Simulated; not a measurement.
# TiSi2 (Zhiqinite): further runs on the relaxed cell

This session takes TiSi2 (Zhiqinite) and sets out to relax it again with other functionals.

Method: DFT PBE, scalar-relativistic, plane waves, PAW.

1 further run of the same task is left out (set aside as unsound or not needed).

## (1) The system as given

Symmetry: Fddd, No. 70, orthorhombic system. Conventional cell: a = 4.808 Å, b = 8.270 Å, c = 8.559 Å, α = 90.00°, β = 90.00°, γ = 90.00°. Ti (site symmetry 222) has 10 Si at 2.56 to 2.79 Å as nearest neighbours. Around Si (site symmetry 2) lie 5 Si at 2.53 to 2.80 Å and 5 Ti at 2.56 to 2.79 Å.

Structure file:

```cif
data_structure
_symmetry_space_group_name_H-M 'Fddd:1'
_symmetry_Int_Tables_number 70
_cell_length_a 4.8077
_cell_length_b 8.2704
_cell_length_c 8.5592
_cell_angle_alpha 90.000
_cell_angle_beta 90.000
_cell_angle_gamma 90.000
_cell_volume 340.33
loop_
_atom_site_label
_atom_site_type_symbol
_atom_site_symmetry_multiplicity
_atom_site_Wyckoff_symbol
_atom_site_fract_x
_atom_site_fract_y
_atom_site_fract_z
_atom_site_occupancy
Ti1 Ti 8 b 0.75000 0.25000 0.25000 1
Si1 Si 16 f 0.75000 0.58682 0.25000 1
```

It is the result of an earlier relaxation at this level (volume 14.18 Å³/atom; gap on the mesh: none (metal)).

## (2) The cell under PBEsol

The input, input.yaml:

```yaml
crystal:
  lattice:
    - [0.0, 4.1351811271, 4.2795976061]
    - [2.4038689107, 0.0, 4.2795976061]
    - [2.4038689107, 4.1351811271, 0.0]
  atoms:
    - { symbol: Ti, position: [0.75, 0.75, 0.75] }
    - { symbol: Ti, position: [0.5, 0.5, 0.5] }
    - { symbol: Si, position: [0.086824459, 0.413175541, 0.086824459] }
    - { symbol: Si, position: [0.413175541, 0.086824459, 0.413175541] }
    - { symbol: Si, position: [0.163175541, 0.836824459, 0.163175541] }
    - { symbol: Si, position: [0.836824459, 0.163175541, 0.836824459] }
basis:
  ecutwfc: 420
kpoints:
  mp_grid: { grid: [10, 10, 10] }
hamiltonian:
  xc: pbesol
scf:
  occupations: { method: gaussian, width: 0.1 }
output:
  forces: true
  stress: true
  eigenvalues: true
relax:
  adjacent_minimum: "off"
  f_tol: 0.005
  max_steps: 50
  cell: { stress_tol: 0.05 }
```

Started as:

```console
> dft run input.yaml --threads 2 --pin off --max-ram 5120MiB --backend cpu --events-out ev --progress --plain --runs-dir out
```

The program printed:

```text
Warning: RAYON_NUM_THREADS=2 ignored (pool sized by the plan → 2); use --threads N
Engine: dft, aarch64-unknown-linux-gnu
Pseudopotentials: kind: paw
Pseudopotential: Ti, paw, valence charge 12, recommended cutoff 420 eV (normal), Ti.paw
Pseudopotential: Si, paw, valence charge 4, recommended cutoff 420 eV (normal), Si.paw
Functional definition: PBEsol
  exchange = pbesol_x
  correlation = pbesol_c
Crystal: 6 atoms, lattice volume = 85.082 Å³
Basis set: ecut = 420 eV, 1627 PW (Γ), exchange–correlation on 80×72×64 points (8 copies of the dense FFT grid, shifted against one another)
Bands: 26, of which v1, the nominal top of the filled ones, is band 20 counted from 1 (19 counted from 0)
Symmetry: 8 space group operations
Space group: Fddd (ITA 70), of the structure as read, at distance tolerance 4.4e-5 Å
k-points: 171 of 1000
Non-local potential: Ti, projectors of the file, l = 0: 3, l = 1: 2, l = 2: 3, l = 3: 1
Non-local potential: Si, projectors of the file, l = 0: 2, l = 1: 2, l = 2: 2
PAW form: soft (Blöchl's): semilocal exchange-correlation on the pseudo side does not see the compensation charge
PAW frozen core: Ti, regenerated for the run's functional, and the local potential with it (the file was generated under x = pbe(κ = 0.804, μ = 0.2195149727645171), c = pbe(β = 0.06672455060314922))
PAW frozen core: Si, regenerated for the run's functional, and the local potential with it (the file was generated under x = pbe(κ = 0.804, μ = 0.2195149727645171), c = pbe(β = 0.06672455060314922))
PAW one-centre angular grid: Ti, 590 points (default); XC on 64 Gauss nodes
PAW one-centre angular grid: Si, 110 points (default); XC on 64 Gauss nodes
Initial density: superposition of atomic densities (neutral atoms: chi_scale 0, normalization atom), corrected by the library's trained network
Initial wavefunctions: pseudopotential atomic-orbital guess
Functional: x = pbesol(κ = 0.804, μ = 0.12345679012345678), c = pbesol(β = 0.046)
SCF iter   1: F=—  HF=-7437.771220 eV  |F-HF|=—  |Δ(HF+E_count)|=         —  Δρ=3.96e-3  dr2=1.93e-2  ethr=1.77e-3  ⟨swp⟩=6.1  Hψ=22115  notcnv=0
preconditioner: auto → Kerker (q_TF=auto, 2.406 Å⁻¹)  [metal: Δε(μ)=0.010 eV  Ē_g=6.311 eV  σ=0.100 eV  W_gap=0.06  n_scr=16 (ndim 8)  ℏωp=19.7 eV  f_vac=0.000  D(μ)=2.18/eV (n_scr^D=16)]
SCF iter   2: F=—  HF=-7437.768028 eV  |F-HF|=—  |Δ(HF+E_count)|=   3.19e-3  Δρ=2.34e-3  dr2=6.55e-3  ethr=4.83e-5  ⟨swp⟩=1.0  Hψ=5814  notcnv=0
SCF iter   3: F=—  HF=-7437.766497 eV  |F-HF|=—  |Δ(HF+E_count)|=   1.53e-3  Δρ=2.33e-4  dr2=5.79e-5  ethr=1.64e-5  ⟨swp⟩=2.0  Hψ=5994  notcnv=0
SCF iter   4: F=—  HF=-7437.766483 eV  |F-HF|=—  |Δ(HF+E_count)|=   1.45e-5  Δρ=9.11e-5  dr2=7.93e-6  ethr=1.45e-7  ⟨swp⟩=2.0  Hψ=6328  notcnv=0
SCF iter   5: F=—  HF=-7437.766481 eV  |F-HF|=—  |Δ(HF+E_count)|=   1.42e-6  Δρ=2.21e-5  dr2=2.58e-7  ethr=1.98e-8  ⟨swp⟩=2.9  Hψ=7551  notcnv=0
SCF iter   6: F=-7437.766481 eV  HF=-7437.766481 eV  |F-HF|=8.46e-9  |Δ(HF+E_count)|=   1.46e-8  Δρ=3.51e-6  dr2=1.24e-8  ethr=2.50e-10  ⟨swp⟩=8.3  Hψ=18919  notcnv=0
SCF 1 converged in 6 iterations: F = -7437.766481 eV  dr2 = 1.24e-8
relax step   1: F+E_penalty+E_count = -7437.76648146 eV  Δ(F+E_penalty+E_count) = +0.000e0 eV  max|allowed force component| = 2.650e-2 eV/Å  Δτ_max = 0.0000 Å  P = -3.947 GPa  Ω = 85.082 Å³  (6 SCF iters, dr2 threshold 1.00e-7 eV, accepted)
Crystal: 6 atoms, lattice volume = 82.391 Å³
Basis set: ecut = 420 eV, 1601 PW (Γ), exchange–correlation on 80×72×64 points (8 copies of the dense FFT grid, shifted against one another)
Initial density: handed on by an earlier stage of this run
Initial wavefunctions: those handed on with the density
iter 1 solved again at ethr=1.59e-5 eV; its pass at ethr=3.10e-3 eV (dr2=6.37e-3 eV) is discarded
SCF iter   1: F=—  HF=-7437.796232 eV  |F-HF|=—  |Δ(HF+E_count)|=         —  Δρ=1.98e-3  dr2=6.73e-3  ethr=1.59e-5  ⟨swp⟩=1.0  Hψ=23654  notcnv=0
preconditioner: auto → Kerker (q_TF=auto, 2.419 Å⁻¹)  [metal: Δε(μ)=0.015 eV  Ē_g=6.460 eV  σ=0.100 eV  W_gap=0.09  n_scr=16 (ndim 8)  ℏωp=20.0 eV  f_vac=0.000  D(μ)=2.18/eV (n_scr^D=16)]
SCF iter   2: F=—  HF=-7437.795185 eV  |F-HF|=—  |Δ(HF+E_count)|=   1.05e-3  Δρ=1.02e-3  dr2=1.80e-3  ethr=1.59e-5  ⟨swp⟩=1.2  Hψ=4493  notcnv=0
SCF iter   3: F=—  HF=-7437.794656 eV  |F-HF|=—  |Δ(HF+E_count)|=   5.29e-4  Δρ=2.27e-4  dr2=7.87e-5  ethr=4.49e-6  ⟨swp⟩=2.7  Hψ=6312  notcnv=0
SCF iter   4: F=—  HF=-7437.794637 eV  |F-HF|=—  |Δ(HF+E_count)|=   1.88e-5  Δρ=5.61e-5  dr2=2.80e-6  ethr=1.97e-7  ⟨swp⟩=2.0  Hψ=6442  notcnv=0
iter 5 did not close the SCF: its close was put off for the readings that it lacked (scf_convergence_deferred on its scf_iter line)
SCF iter   5: F=-7437.794637 eV  HF=-7437.794637 eV  |F-HF|=8.77e-9  |Δ(HF+E_count)|=   4.01e-7  Δρ=7.55e-6  dr2=3.49e-8  ethr=6.99e-9  ⟨swp⟩=2.1  Hψ=5456  notcnv=0
SCF iter   6: F=-7437.794637 eV  HF=-7437.794637 eV  |F-HF|=2.04e-9  |Δ(HF+E_count)|=   2.52e-9  Δρ=2.11e-6  dr2=3.47e-9  ethr=8.73e-11  ⟨swp⟩=1.8  Hψ=14067  notcnv=0
SCF 2 converged in 6 iterations: F = -7437.794637 eV  dr2 = 3.47e-9
relax step   2: F+E_penalty+E_count = -7437.79463681 eV  Δ(F+E_penalty+E_count) = -2.816e-2 eV  max|allowed force component| = 9.381e-4 eV/Å  Δτ_max = 0.0049 Å  P = +0.558 GPa  Ω = 82.391 Å³  energy of the carried Pulay correction = +5.133e-4 eV  (6 SCF iters, dr2 threshold 6.00e-7 eV, accepted)
Crystal: 6 atoms, lattice volume = 82.769 Å³
iter 1 solved again at ethr=9.97e-7 eV; its pass at ethr=3.10e-3 eV (dr2=3.99e-4 eV) is discarded
SCF iter   1: F=—  HF=-7437.796600 eV  |F-HF|=—  |Δ(HF+E_count)|=         —  Δρ=7.01e-4  dr2=4.53e-4  ethr=9.97e-7  ⟨swp⟩=2.2  Hψ=22789  notcnv=0
preconditioner: auto → Kerker (q_TF=auto, 2.417 Å⁻¹)  [metal: Δε(μ)=0.004 eV  Ē_g=6.457 eV  σ=0.100 eV  W_gap=0.02  n_scr=16 (ndim 8)  ℏωp=20.0 eV  f_vac=0.000  D(μ)=2.15/eV (n_scr^D=16)]
SCF iter   2: F=—  HF=-7437.796493 eV  |F-HF|=—  |Δ(HF+E_count)|=   1.07e-4  Δρ=3.73e-4  dr2=1.36e-4  ethr=9.97e-7  ⟨swp⟩=1.1  Hψ=4458  notcnv=0
SCF iter   3: F=—  HF=-7437.796444 eV  |F-HF|=—  |Δ(HF+E_count)|=   4.93e-5  Δρ=6.47e-5  dr2=4.49e-6  ethr=3.39e-7  ⟨swp⟩=2.5  Hψ=6988  notcnv=0
iter 4 did not close the SCF: its close was put off for the readings that it lacked (scf_convergence_deferred on its scf_iter line)
SCF iter   4: F=-7437.796442 eV  HF=-7437.796442 eV  |F-HF|=1.19e-7  |Δ(HF+E_count)|=   1.18e-6  Δρ=1.59e-5  dr2=1.79e-7  ethr=1.12e-8  ⟨swp⟩=2.3  Hψ=6394  notcnv=0
iter 5 did not close the SCF: its close was put off for the readings that it lacked (scf_convergence_deferred on its scf_iter line)
SCF iter   5: F=-7437.796442 eV  HF=-7437.796442 eV  |F-HF|=2.31e-9  |Δ(HF+E_count)|=   2.60e-8  Δρ=3.80e-6  dr2=7.16e-9  ethr=4.49e-10  ⟨swp⟩=2.9  Hψ=7707  notcnv=0
SCF iter   6: F=-7437.796442 eV  HF=-7437.796442 eV  |F-HF|=2.28e-10  |Δ(HF+E_count)|=  4.63e-10  Δρ=5.37e-7  dr2=3.09e-10  ethr=1.79e-11  ⟨swp⟩=1.0  Hψ=11369  notcnv=0
SCF 3 converged in 6 iterations: F = -7437.796442 eV  dr2 = 3.09e-10
relax step   3: F+E_penalty+E_count = -7437.79644234 eV  Δ(F+E_penalty+E_count) = -1.806e-3 eV  max|allowed force component| = 8.287e-3 eV/Å  Δτ_max = 0.0007 Å  P = -0.007 GPa  Ω = 82.769 Å³  energy of the carried Pulay correction = +4.401e-4 eV  (6 SCF iters, dr2 threshold 6.00e-7 eV, accepted)
Crystal: 6 atoms, lattice volume = 82.763 Å³
iter 1 solved again at ethr=2.97e-8 eV; its pass at ethr=3.10e-3 eV (dr2=1.19e-5 eV) is discarded
SCF iter   1: F=—  HF=-7437.796495 eV  |F-HF|=—  |Δ(HF+E_count)|=         —  Δρ=1.12e-4  dr2=1.47e-5  ethr=2.97e-8  ⟨swp⟩=2.0  Hψ=22018  notcnv=0
preconditioner: auto → Kerker (q_TF=auto, 2.417 Å⁻¹)  [metal: Δε(μ)=0.006 eV  Ē_g=6.454 eV  σ=0.100 eV  W_gap=0.03  n_scr=16 (ndim 8)  ℏωp=20.0 eV  f_vac=0.000  D(μ)=2.15/eV (n_scr^D=16)]
SCF iter   2: F=—  HF=-7437.796492 eV  |F-HF|=—  |Δ(HF+E_count)|=   3.26e-6  Δρ=6.10e-5  dr2=4.61e-6  ethr=2.97e-8  ⟨swp⟩=1.0  Hψ=4447  notcnv=0
SCF iter   3: F=—  HF=-7437.796490 eV  |F-HF|=—  |Δ(HF+E_count)|=   1.61e-6  Δρ=9.83e-6  dr2=1.02e-7  ethr=1.15e-8  ⟨swp⟩=2.3  Hψ=6209  notcnv=0
iter 4 did not close the SCF: its close was put off for the readings that it lacked (scf_convergence_deferred on its scf_iter line)
SCF iter   4: F=-7437.796490 eV  HF=-7437.796490 eV  |F-HF|=2.83e-9  |Δ(HF+E_count)|=   2.79e-8  Δρ=2.67e-6  dr2=4.91e-9  ethr=2.56e-10  ⟨swp⟩=2.2  Hψ=6533  notcnv=0
iter 5 did not close the SCF: its close was put off for the readings that it lacked (scf_convergence_deferred on its scf_iter line)
SCF iter   5: F=-7437.796490 eV  HF=-7437.796490 eV  |F-HF|=5.09e-11  |Δ(HF+E_count)|=  6.95e-10  Δρ=7.13e-7  dr2=2.55e-10  ethr=1.23e-11  ⟨swp⟩=2.7  Hψ=7648  notcnv=0
SCF iter   6: F=-7437.796490 eV  HF=-7437.796490 eV  |F-HF|=4.55e-12  |Δ(HF+E_count)|=  3.09e-11  Δρ=8.35e-8  dr2=7.30e-12  ethr=1.00e-12  ⟨swp⟩=1.0  Hψ=9717  notcnv=0
SCF 4 converged in 6 iterations: F = -7437.796490 eV  dr2 = 7.30e-12
relax step   4: F+E_penalty+E_count = -7437.79649041 eV  Δ(F+E_penalty+E_count) = -4.807e-5 eV  max|allowed force component| = 5.596e-3 eV/Å  Δτ_max = 0.0005 Å  P = -0.009 GPa  Ω = 82.763 Å³  energy of the carried Pulay correction = +4.413e-4 eV  (6 SCF iters, dr2 threshold 7.17e-8 eV, accepted)
Crystal: 6 atoms, lattice volume = 82.755 Å³
iter 1 solved again at ethr=3.03e-9 eV; its pass at ethr=3.10e-3 eV (dr2=1.21e-6 eV) is discarded
SCF iter   1: F=—  HF=-7437.796499 eV  |F-HF|=—  |Δ(HF+E_count)|=         —  Δρ=2.56e-5  dr2=1.16e-6  ethr=3.03e-9  ⟨swp⟩=2.8  Hψ=21642  notcnv=0
preconditioner: auto → Kerker (q_TF=auto, 2.417 Å⁻¹)  [metal: Δε(μ)=0.006 eV  Ē_g=6.455 eV  σ=0.100 eV  W_gap=0.03  n_scr=16 (ndim 8)  ℏωp=20.0 eV  f_vac=0.000  D(μ)=2.15/eV (n_scr^D=16)]
SCF iter   2: F=—  HF=-7437.796499 eV  |F-HF|=—  |Δ(HF+E_count)|=   3.21e-8  Δρ=1.20e-5  dr2=2.49e-7  ethr=2.89e-9  ⟨swp⟩=1.9  Hψ=4854  notcnv=0
SCF iter   3: F=—  HF=-7437.796499 eV  |F-HF|=—  |Δ(HF+E_count)|=   7.01e-8  Δρ=3.69e-6  dr2=2.28e-8  ethr=6.22e-10  ⟨swp⟩=2.7  Hψ=6318  notcnv=0
iter 4 did not close the SCF: its close was put off for the readings that it lacked (scf_convergence_deferred on its scf_iter line)
SCF iter   4: F=-7437.796499 eV  HF=-7437.796499 eV  |F-HF|=2.89e-10  |Δ(HF+E_count)|=   5.84e-9  Δρ=7.54e-7  dr2=4.76e-10  ethr=5.69e-11  ⟨swp⟩=2.0  Hψ=6192  notcnv=0
iter 5 did not close the SCF: its close was put off for the readings that it lacked (scf_convergence_deferred on its scf_iter line)
SCF iter   5: F=-7437.796499 eV  HF=-7437.796499 eV  |F-HF|=3.64e-12  |Δ(HF+E_count)|=  9.09e-11  Δρ=1.04e-7  dr2=6.43e-12  ethr=1.19e-12  ⟨swp⟩=2.2  Hψ=6287  notcnv=0
SCF iter   6: F=-7437.796499 eV  HF=-7437.796499 eV  |F-HF|=2.73e-12  |Δ(HF+E_count)|=  2.73e-12  Δρ=2.74e-8  dr2=8.66e-13  ethr=1.00e-12  ⟨swp⟩=1.2  Hψ=9608  notcnv=0
SCF 5 converged in 6 iterations: F = -7437.796499 eV  dr2 = 8.66e-13
relax step   5: F+E_penalty+E_count = -7437.79649852 eV  Δ(F+E_penalty+E_count) = -8.102e-6 eV  max|allowed force component| = 3.300e-3 eV/Å  Δτ_max = 0.0003 Å  P = +0.004 GPa  Ω = 82.755 Å³  energy of the carried Pulay correction = +4.428e-4 eV  (6 SCF iters, dr2 threshold 1.96e-9 eV, accepted)
Initial wavefunctions: pseudopotential atomic-orbital guess (no wavefunctions were taken with the density)
iter 1 solved again at ethr=6.04e-8 eV; its pass at ethr=3.10e-3 eV (dr2=2.42e-5 eV) is discarded
SCF iter   1: F=—  HF=-7437.796119 eV  |F-HF|=—  |Δ(HF+E_count)|=         —  Δρ=1.87e-5  dr2=3.37e-8  ethr=6.04e-8  ⟨swp⟩=3.0  Hψ=32501  notcnv=0
SCF iter   2: F=—  HF=-7437.796119 eV  |F-HF|=—  |Δ(HF+E_count)|=   2.43e-8  Δρ=9.74e-6  dr2=8.27e-9  ethr=8.42e-11  ⟨swp⟩=2.3  Hψ=7146  notcnv=0
SCF iter   3: F=—  HF=-7437.796119 eV  |F-HF|=—  |Δ(HF+E_count)|=   2.03e-8  Δρ=6.74e-7  dr2=1.60e-10  ethr=2.07e-11  ⟨swp⟩=2.0  Hψ=6810  notcnv=0
iter 4 did not close the SCF: its close was put off for the readings that it lacked (scf_convergence_deferred on its scf_iter line)
SCF iter   4: F=-7437.796119 eV  HF=-7437.796119 eV  |F-HF|=0.00e0  |Δ(HF+E_count)|=  3.64e-11  Δρ=8.79e-8  dr2=2.35e-12  ethr=1.00e-12  ⟨swp⟩=2.0  Hψ=5011  notcnv=0
iter 5 did not close the SCF: its close was put off for the readings that it lacked (scf_convergence_deferred on its scf_iter line)
SCF iter   5: F=-7437.796119 eV  HF=-7437.796119 eV  |F-HF|=0.00e0  |Δ(HF+E_count)|=  1.82e-12  Δρ=2.04e-8  dr2=2.49e-13  ethr=1.00e-12  ⟨swp⟩=1.0  Hψ=4446  notcnv=0
iter 6 did not close the SCF: its close was put off for the readings that it lacked (scf_convergence_deferred on its scf_iter line)
SCF iter   6: F=-7437.796119 eV  HF=-7437.796119 eV  |F-HF|=2.73e-12  |Δ(HF+E_count)|=  2.73e-12  Δρ=2.39e-9  dr2=4.83e-15  ethr=1.00e-12  ⟨swp⟩=1.0  Hψ=4446  notcnv=0
iter 7 did not close the SCF: its close was put off for the readings that it lacked (scf_convergence_deferred on its scf_iter line)
SCF iter   7: F=-7437.796119 eV  HF=-7437.796119 eV  |F-HF|=0.00e0  |Δ(HF+E_count)|=  9.09e-13  Δρ=5.68e-10  dr2=2.15e-16  ethr=1.00e-12  ⟨swp⟩=1.0  Hψ=4446  notcnv=0
SCF iter   8: F=-7437.796119 eV  HF=-7437.796119 eV  |F-HF|=9.09e-13  |Δ(HF+E_count)|=  9.09e-13  Δρ=1.09e-10  dr2=1.29e-17  ethr=1.00e-12  ⟨swp⟩=1.0  Hψ=9619  notcnv=0
SCF 6 converged in 8 iterations: F = -7437.796119 eV  dr2 = 1.29e-17
relax step   6: F+E_penalty+E_count = -7437.79611873 eV  Δ(F+E_penalty+E_count) = +3.798e-4 eV  max|allowed force component| = 3.263e-3 eV/Å  Δτ_max = 0.0000 Å  P = -0.004 GPa  Ω = 82.755 Å³  stress off target by 1.29e-2 GPa  SCF on the basis re-selected at this cell (its energy is not comparable with the rows above)  (8 SCF iters)
basis re-selected at this cell: Δ(F+E_penalty+E_count) = +3.798e-4 eV, ΔP = -0.008 GPa vs the last step (what re-selecting the basis moved, of the pressure what is left beyond the Pulay correction that the steps carried, after the strain that the cell walked since its last selection, with what the two solves' SCF thresholds leave and, on support functions, any second-order correction that the steps lacked; it is no measure of the basis error at this ecutwfc). This SCF's stress stands 1.29e-2 GPa from its target on what of the cell is left free (relax.cell.stress_tol is 5.00e-2 GPa) and its largest allowed force component is 3.26e-3 eV/Å (relax.f_tol is 5.00e-3 eV/Å): within both
SCF converged after 8 iterations
Free energy (F): -7437.796119 eV
Harris-Foulkes:  -7437.796119 eV  (|F-HF|=9.09e-13)
Internal energy: -7437.785362 eV  (E = F + TS)
E sigma→0 (E₀):  -7437.790740 eV
Entropy (-TS):   -0.010757 eV (-1.793 meV/atom)
Fermi energy:    12.743095 eV
--- Per-component energies (eV) ---
  E_band       = -206.291443
  E_kinetic    = 721.497555
  E_local      = -2013.262528  (includes V_loc(G=0)·N_el)
  E_nonlocal   = 120.111222
  E_hartree    = 879.681376
  E_xc         = -421.400075
  E_vxc        = -442.553800  (∫ρ·V_xc dr)
  E_paw        = -4040.782410  (= ΣΔE_a)
  E_vpaw       = -351.446861  (= ΣTr[D̂ρ^β])
  E_aug_tail   = 0.000217  (compensation charges beyond the density's cutoff)
  E_ewald      = -2684.035730
  E_core_change = 0.405011  (= ΣΔE_core)
  E_smearing   = -0.010757  (= −TS)
  E_closure    = -0.000000  (closes the sum)
  Σ components = -7437.796119   (vs F -7437.796119, Δ=0.00e0)
--- Forces (eV/Å), atoms counted from 1 ---
  atom   1  Ti    -0.00000000     0.00000000     0.00000000
  atom   2  Ti     0.00000000    -0.00000000     0.00000000
  atom   3  Si     0.00000000    -0.00326253     0.00000000
  atom   4  Si    -0.00000000     0.00326253     0.00000000
  atom   5  Si    -0.00000000     0.00326253     0.00000000
  atom   6  Si     0.00000000    -0.00326253     0.00000000
  max |Σ_I F_I| component: 1.39e-17 eV/Å
--- Stress (GPa, compression-positive) ---
       -0.010282       0.000000      -0.000000
        0.000000       0.010146       0.000000
       -0.000000       0.000000      -0.012909
  P = ⅓ Tr σ = -0.0043 GPa (-0.043 kbar)
--- Band table (eV; the first three rows and the last of 171) ---
  k-point 0: bands = ["-43.1950", "-43.1637", "-19.7054", "-19.6834", "-19.6066", "-19.5905", "-19.5686", "-19.5619", "0.0827", "5.9854", "7.0642", "7.3029", "7.7000", "8.9225", "9.0178", "10.1979", "10.4479", "10.7254", "10.9815", "11.3613", "11.8020", "14.8420", "15.9352", "16.1913", "16.1997", "16.2856"]
  k-point 1: bands = ["-43.1944", "-43.1642", "-19.7048", "-19.6832", "-19.6093", "-19.5906", "-19.5684", "-19.5619", "0.1898", "5.8456", "6.5346", "7.2232", "8.0035", "8.9542", "9.1970", "10.1497", "10.3915", "10.6767", "11.3557", "11.3954", "11.7810", "14.7360", "15.8887", "15.9570", "16.1879", "16.2977"]
  k-point 2: bands = ["-43.1927", "-43.1658", "-19.7044", "-19.6815", "-19.6170", "-19.5901", "-19.5686", "-19.5609", "0.5048", "5.5024", "5.7006", "7.1486", "8.0141", "8.8578", "9.7201", "9.8046", "10.8133", "10.9420", "11.5589", "11.5981", "12.0373", "14.4305", "15.5880", "15.6722", "15.8495", "15.9401"]
  k-point 170: bands = ["-43.1792", "-43.1792", "-19.6587", "-19.6587", "-19.6422", "-19.6422", "-19.5633", "-19.5633", "2.0313", "2.0313", "7.7644", "7.7644", "7.8518", "7.8518", "9.7623", "9.7623", "11.1846", "11.1846", "11.7376", "11.7376", "13.5098", "13.5098", "16.0460", "16.0460", "16.2779", "16.2779"]
--- Relaxed structure (5 steps of the walk, 5 accepted, 1 SCFs on fresh bases) ---
  F+E_penalty+E_count = -7437.79611873 eV   max|allowed force component| = 3.263e-3 eV/Å   (the final SCF, on the basis selected at the relaxed cell)
  cell:  # Å, volume = 82.7552 Å³
    - [0.0, 4.090902704736799, 4.24817297783396]
    - [2.3809165546220368, 0.0, 4.24817297783396]
    - [2.3809165546220368, 4.090902704736799, 0.0]
  atoms:
    - { symbol: Ti, position: [0.75, 0.75, 0.7500000000000002] }
    - { symbol: Ti, position: [0.5000000000000001, 0.4999999999999999, 0.5] }
    - { symbol: Si, position: [0.086224906999819, 0.413775093000181, 0.086224906999819] }
    - { symbol: Si, position: [0.4137750930001811, 0.08622490699981888, 0.4137750930001811] }
    - { symbol: Si, position: [0.16377509300018106, 0.8362249069998189, 0.16377509300018112] }
    - { symbol: Si, position: [0.8362249069998192, 0.16377509300018078, 0.8362249069998193] }
```

Wall time 62 s (2 threads of Arm Neoverse V2, shared host); peak memory 0.6 GiB.

The steps of the relaxation:

```
step  E - E(step 1) (eV/cell)  largest force component (eV/Å)  pressure (GPa)  volume (Å³)
   1                   0.0000                          0.0265           -3.95        85.08
   2                  -0.0282                          0.0009            0.56        82.39
   3                  -0.0300                          0.0083           -0.01        82.77
   4                  -0.0300                          0.0056           -0.01        82.76
   5                  -0.0300                          0.0033            0.00        82.76
   6                  -0.0296                          0.0033            0.00        82.76
```

Step 1 is the start. Step 6 repeats the geometry before it on a plane-wave basis chosen anew for that cell, so its energy need not be comparable with the rows above.

Lengths and angles in the start's conventional setting:

|  | before | after | change |
| --- | --- | --- | --- |
| a (Å) | 4.808 | 4.762 | -1.0 % |
| b (Å) | 8.270 | 8.182 | -1.1 % |
| c (Å) | 8.559 | 8.496 | -0.7 % |
| volume (Å³/atom) | 14.18 | 13.79 | -2.7 % |
| shortest distance (Å) | 2.534 | 2.516 | -0.7 % |
| space group (0.01 Å) | Fddd | Fddd | same |

Forces and stress were held to the start's 8 operations: a distortion of lower symmetry was not tested.

(Part 1 of 4 ends here.)
